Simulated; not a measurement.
# C3H4F2Si: single points with varied inputs, part 2 of 2

Gaussian basis; the settings change from run to run. The steps go on from the part before.

## (7) revPBE/def2-TZVPP

Set apart from the defaults: coordinates scaled by 0.96, D3(BJ) with three-body dispersion, high accuracy.

in.yaml

```yaml
crystal:
  periodic: [false, false, false]
  atoms:
    - {symbol: C, position_ang: [-1.147952, -1.592263, 0.790968]}
    - {symbol: C, position_ang: [-0.161142, -0.897133, 0.479311]}
    - {symbol: C, position_ang: [0.775238, -0.139146, 0.134392]}
    - {symbol: F, position_ang: [2.012306, -0.453138, 0.395798]}
    - {symbol: Si, position_ang: [0.484475, 1.377103, -0.764271]}
    - {symbol: F, position_ang: [0.869976, 2.586540, 0.096994]}
    - {symbol: H, position_ang: [-1.520616, -2.322557, 0.147277]}
    - {symbol: H, position_ang: [-1.624338, -1.471760, 1.710319]}
    - {symbol: H, position_ang: [1.294598, 1.419058, -1.931605]}
    - {symbol: H, position_ang: [-0.902769, 1.444050, -1.056493]}
basis:
  gaussian: {orbitals: def2-TZVPP}
hamiltonian: {xc: {name: revPBE}, dispersion: d3bjatm}
accuracy: high
output: {forces: true}
```

Started as:

```
$ dft run in.yaml --threads 4 --pin off --events-out ev --progress --plain --max-ram 10444MiB
```

The log of the run, cut to the lines that bear on the results:

```text
Functional definition: revPBE
  name "revPBE"
  cite "Zhang & Yang, Phys. Rev. Lett. 80, 890 (1998) doi:10.1103/PhysRevLett.80.890"
  cite "Perdew, Burke & Ernzerhof, Phys. Rev. Lett. 77, 3865 (1996) doi:10.1103/PhysRevLett.77.3865"
[...]
4319 factors; integrals over basis functions are off by at most 2.1e-8 eV
[...]
mean field -16485.77335107 eV, -605.8409961934 hartree, gradient 8.0e-8 eV, S^2 0.000000; 0 other end points of the search recorded, 0 dependent functions left out
[...]
reference -16485.77335620 eV, -605.8409963818 hartree; 27, 27 occupied and 226, 226 virtual orbitals, 4319 factors
Total energy: -16486.29433239 eV, -605.8601419037 hartree
Atom 0 at    -1.147952    -1.592263     0.790968 Å, force    -2.216694    -1.553908     0.695149 eV/Å
Atom 1 at    -0.161142    -0.897133     0.479311 Å, force    -0.070682    -0.162757     0.067793 eV/Å
Atom 2 at     0.775238    -0.139146     0.134392 Å, force     0.745541     1.841833    -1.004498 eV/Å
Atom 3 at     2.012306    -0.453138     0.395798 Å, force     3.755781    -0.803624     0.734005 eV/Å
Atom 4 at     0.484475     1.377103    -0.764271 Å, force    -0.735281    -1.006117    -1.433707 eV/Å
Atom 5 at     0.869976     2.586540     0.096994 Å, force     0.923552     2.897156     2.000141 eV/Å
Atom 6 at    -1.520616    -2.322557     0.147277 Å, force    -0.793150    -1.427832    -1.159496 eV/Å
Atom 7 at    -1.624338    -1.471760     1.710319 Å, force    -0.986246     0.148992     1.737814 eV/Å
Atom 8 at     1.294598     1.419058    -1.931605 Å, force     0.817423     0.006506    -1.257476 eV/Å
Atom 9 at    -0.902769     1.444050    -1.056493 Å, force    -1.440244     0.059751    -0.379726 eV/Å
Dipole moment:    -0.349101    -0.247345    -0.061967 e Å
```

Wall time 16 s (4 threads of Arm Neoverse V1, shared host); peak memory 1.6 GiB.

Largest force 3.910 eV/Å, dipole 2.08 D.

## (8) wB97/6-31++G**

Options: atoms shaken by 0.08 Å, high accuracy, the search for lower states set to full.

in.yaml

```yaml
crystal:
  periodic: [false, false, false]
  atoms:
    - {symbol: C, position_ang: [-1.226380, -1.601156, 0.897104]}
    - {symbol: C, position_ang: [-0.091581, -0.926506, 0.503081]}
    - {symbol: C, position_ang: [0.774498, -0.097549, 0.140591]}
    - {symbol: F, position_ang: [2.142420, -0.426591, 0.382866]}
    - {symbol: Si, position_ang: [0.591073, 1.529645, -0.755872]}
    - {symbol: F, position_ang: [1.024302, 2.767642, 0.028805]}
    - {symbol: H, position_ang: [-1.585530, -2.369817, 0.084978]}
    - {symbol: H, position_ang: [-1.735651, -1.438436, 1.953564]}
    - {symbol: H, position_ang: [1.382822, 1.528580, -1.920442]}
    - {symbol: H, position_ang: [-0.881947, 1.563535, -1.154684]}
basis:
  gaussian: {orbitals: "6-31++G**"}
hamiltonian: {xc: {name: wB97}}
accuracy: high
scf: {lower_state_search: full}
output: {forces: true}
```

The command is unchanged.

The log of the run, cut to the lines that bear on the results:

```text
Functional definition: wB97
  name "wB97"
  cite "Chai & Head-Gordon, J. Chem. Phys. 128, 084106 (2008) doi:10.1063/1.2834918"
  cite "Becke, J. Chem. Phys. 107, 8554 (1997) doi:10.1063/1.475007"
[...]
  # The coefficients of nought are those of the uniform gas.
[...]
      + integral(e_c_pw_opposite_spin*poly(b97_u_opposite, 1, cos1, cos2, cos3, cos4))
2946 factors; integrals over basis functions are off by at most 3.7e-9 eV
801 factors; integrals over basis functions are off by at most 2.5e-9 eV
[...]
mean field -16484.27275455 eV, -605.7858502883 hartree, gradient 4.0e-8 eV, S^2 0.000000; 0 other end points of the search recorded, 0 dependent functions left out
[...]
reference -16484.27275227 eV, -605.7858502045 hartree; 27, 27 occupied and 115, 115 virtual orbitals, 2946 factors
Total energy: -16484.27275227 eV, -605.7858502045 hartree
Atom 0 at    -1.226380    -1.601156     0.897104 Å, force     1.773696     0.433545    -1.137831 eV/Å
Atom 1 at    -0.091581    -0.926506     0.503081 Å, force    -6.779499    -3.957236     2.863303 eV/Å
Atom 2 at     0.774498    -0.097549     0.140591 Å, force     4.570697     2.405411    -0.812688 eV/Å
Atom 3 at     2.142420    -0.426591     0.382866 Å, force    -0.724147     0.266053    -0.199373 eV/Å
Atom 4 at     0.591073     1.529645    -0.755872 Å, force    -2.904590    -3.231129    -1.777392 eV/Å
Atom 5 at     1.024302     2.767642     0.028805 Å, force     0.979526     3.138309     2.428728 eV/Å
Atom 6 at    -1.585530    -2.369817     0.084978 Å, force     0.262237     1.414504     2.086200 eV/Å
Atom 7 at    -1.735651    -1.438436     1.953564 Å, force     1.178658    -0.491071    -2.527941 eV/Å
Atom 8 at     1.382822     1.528580    -1.920442 Å, force     0.979954    -0.162594    -1.307550 eV/Å
Atom 9 at    -0.881947     1.563535    -1.154684 Å, force     0.663467     0.184209     0.384543 eV/Å
Dipole moment:    -0.564057    -0.176072    -0.082086 e Å
```

Wall time 20 s (4 threads of Arm Neoverse V1, shared host); peak memory 0.9 GiB.

Largest force 8.356 eV/Å, dipole 2.87 D.

## (9) wB97X/STO-3G

Set apart from the defaults: a grid of angular degree 47.

in.yaml

```yaml
crystal:
  periodic: [false, false, false]
  atoms:
    - {symbol: C, position_ang: [-1.195783, -1.658607, 0.823925]}
    - {symbol: C, position_ang: [-0.167856, -0.934513, 0.499282]}
    - {symbol: C, position_ang: [0.807539, -0.144944, 0.139991]}
    - {symbol: F, position_ang: [2.096152, -0.472018, 0.412290]}
    - {symbol: Si, position_ang: [0.504661, 1.434482, -0.796115]}
    - {symbol: F, position_ang: [0.906225, 2.694313, 0.101036]}
    - {symbol: H, position_ang: [-1.583975, -2.419331, 0.153414]}
    - {symbol: H, position_ang: [-1.692019, -1.533083, 1.781582]}
    - {symbol: H, position_ang: [1.348539, 1.478185, -2.012089]}
    - {symbol: H, position_ang: [-0.940385, 1.504218, -1.100514]}
basis:
  gaussian: {orbitals: STO-3G, final_grid: {core_spheres: 20, valence_spheres: 16, degree: 47}}
hamiltonian: {xc: {name: wB97X}}
```

Launched as before.

The log of the run, cut to the lines that bear on the results:

```text
Functional definition: wB97X
  name "wB97X"
  cite "Chai & Head-Gordon, J. Chem. Phys. 128, 084106 (2008) doi:10.1063/1.2834918"
  cite "Becke, J. Chem. Phys. 107, 8554 (1997) doi:10.1063/1.475007"
[...]
  # The coefficients of nought are those of the uniform gas.
[...]
      + exact_x_lr(omega)
[...]
      + integral(e_c_pw_opposite_spin*poly(b97_u_opposite, 1, cos1, cos2, cos3, cos4))
505 factors; integrals over basis functions are off by at most 3.3e-5 eV
173 factors; integrals over basis functions are off by at most 1.7e-6 eV
[...]
mean field -16275.29496068 eV, -598.1060580139 hartree, gradient 2.8e-5 eV, S^2 0.000000; 0 other end points of the search recorded, 0 dependent functions left out
reference -16275.29494190 eV, -598.1060573236 hartree; 27, 27 occupied and 11, 11 virtual orbitals, 505 factors
Total energy: -16275.29494190 eV, -598.1060573236 hartree
```

It took 0.85 s on 4 threads of Arm Neoverse V1, shared host.

## (10) BLYP/cc-pVTZ-DK

This run has D3(BJ) dispersion.

Edit in.yaml of step 9 so:

```diff
@@ -14,3 +14,4 @@
 basis:
-  gaussian: {orbitals: STO-3G, final_grid: {core_spheres: 20, valence_spheres: 16, degree: 47}}
-hamiltonian: {xc: {name: wB97X}}
+  gaussian: {orbitals: cc-pVTZ-DK}
+hamiltonian: {xc: {name: BLYP}, dispersion: d3bj}
+output: {forces: true}
```

Launched as before.

The log of the run, cut to the lines that bear on the results:

```text
Functional definition: BLYP
  name "BLYP"
  cite "Becke, Phys. Rev. A 38, 3098 (1988) doi:10.1103/PhysRevA.38.3098"
  cite "Lee, Yang & Parr, Phys. Rev. B 37, 785 (1988) doi:10.1103/PhysRevB.37.785"
[...]
1296 factors; their error is unknown
[...]
mean field -16511.64924300 eV, -606.7919176825 hartree, gradient 6.5e-5 eV, S^2 0.000000; 0 other end points of the search recorded, 0 dependent functions left out
[...]
reference -16511.64959386 eV, -606.7919305761 hartree; 27, 27 occupied and 213, 213 virtual orbitals, 1296 factors
Total energy: -16512.08463183 eV, -606.8079179268 hartree
Relativity: scalar
Atom 0 at    -1.195783    -1.658607     0.823925 Å, force    -0.275933    -0.194026     0.086023 eV/Å
Atom 1 at    -0.167856    -0.934513     0.499282 Å, force     0.036978    -0.008634     0.012719 eV/Å
Atom 2 at     0.807539    -0.144944     0.139991 Å, force    -0.624648     0.236006    -0.194606 eV/Å
Atom 3 at     2.096152    -0.472018     0.412290 Å, force     1.102862    -0.232232     0.210890 eV/Å
Atom 4 at     0.504661     1.434482    -0.796115 Å, force    -0.269568    -0.535889    -0.645459 eV/Å
Atom 5 at     0.906225     2.694313     0.101036 Å, force     0.274889     0.874462     0.606385 eV/Å
Atom 6 at    -1.583975    -2.419331     0.153414 Å, force    -0.096399    -0.123121    -0.061950 eV/Å
Atom 7 at    -1.692019    -1.533083     1.781582 Å, force    -0.108131    -0.021847     0.127806 eV/Å
Atom 8 at     1.348539     1.478185    -2.012089 Å, force     0.057786    -0.000884    -0.102321 eV/Å
Atom 9 at    -0.940385     1.504218    -1.100514 Å, force    -0.097836     0.006165    -0.039488 eV/Å
Dipole moment:    -0.407330    -0.263649    -0.100618 e Å
```

Run time: 2.5 s. Hardware: 4 threads of Arm Neoverse V1, shared host.

Largest force 1.147 eV/Å, dipole 2.38 D.

## (11) The runs in one table

| level | charge | multiplicity | geometry | functions | energy (eV) | time |
| --- | --- | --- | --- | --- | --- | --- |
| r2SCAN/cc-pVDZ | 0 | 1 | relaxed | 108 | -16482.141 | 2.3 s |
| RPBE/def2-mTZVP | 0 | 1 | relaxed | 129 | -16489.087 | 1.3 s |
| B3LYP5/6-31G | -1 | 2 | relaxed | 66 | -16476.643 | 3.7 s |
| HSE06/def2-SVP | 0 | 1 | shaken | 108 | -16463.309 | 7 s |
| B97/def2-mTZVP | 0 | 1 | relaxed | 129 | -16486.356 | 2.6 s |
| revPBE/def2-TZVPP | 0 | 1 | scaled | 253 | -16486.294 | 16 s |
| wB97/6-31++G** | 0 | 1 | shaken | 142 | -16484.273 | 20 s |
| wB97X/STO-3G | 0 | 1 | relaxed | 38 | -16275.295 | 0.85 s |
| BLYP/cc-pVTZ-DK | 0 | 1 | relaxed | 240 | -16512.085 | 2.5 s |

## (12) Results

The summary covers parts 1 to 2.

```
                                         quantity                 value
                                             runs                     9
                                         quickest  wB97X/STO-3G, 0.85 s
                                          slowest  wB97/6-31++G**, 20 s
spread of total energies, same state and geometry              236.8 eV
                  dipole, same state and geometry        2.38 to 2.59 D
```

What this shows: Run time spans a factor of 23, from wB97X/STO-3G to wB97/6-31++G**. The jobs differ in tasks and options as well as level. The totals spread over 237 eV; they can't be compared across methods or bases. Some of these runs are scalar-relativistic and others not, which shifts the totals of all-electron atoms past neon by several eV an atom and more; core potentials, where a basis has them, take the core out of the total altogether. At the PBE0-D4/def2-TZVP geometry and in the same state, the sound runs without point charges leave forces up to 1.90 eV/Å (r2SCAN/cc-pVDZ), against 10.9 eV/Å where the atoms were moved. At that geometry and state the dipole changes by 9 % between the lowest and highest value.
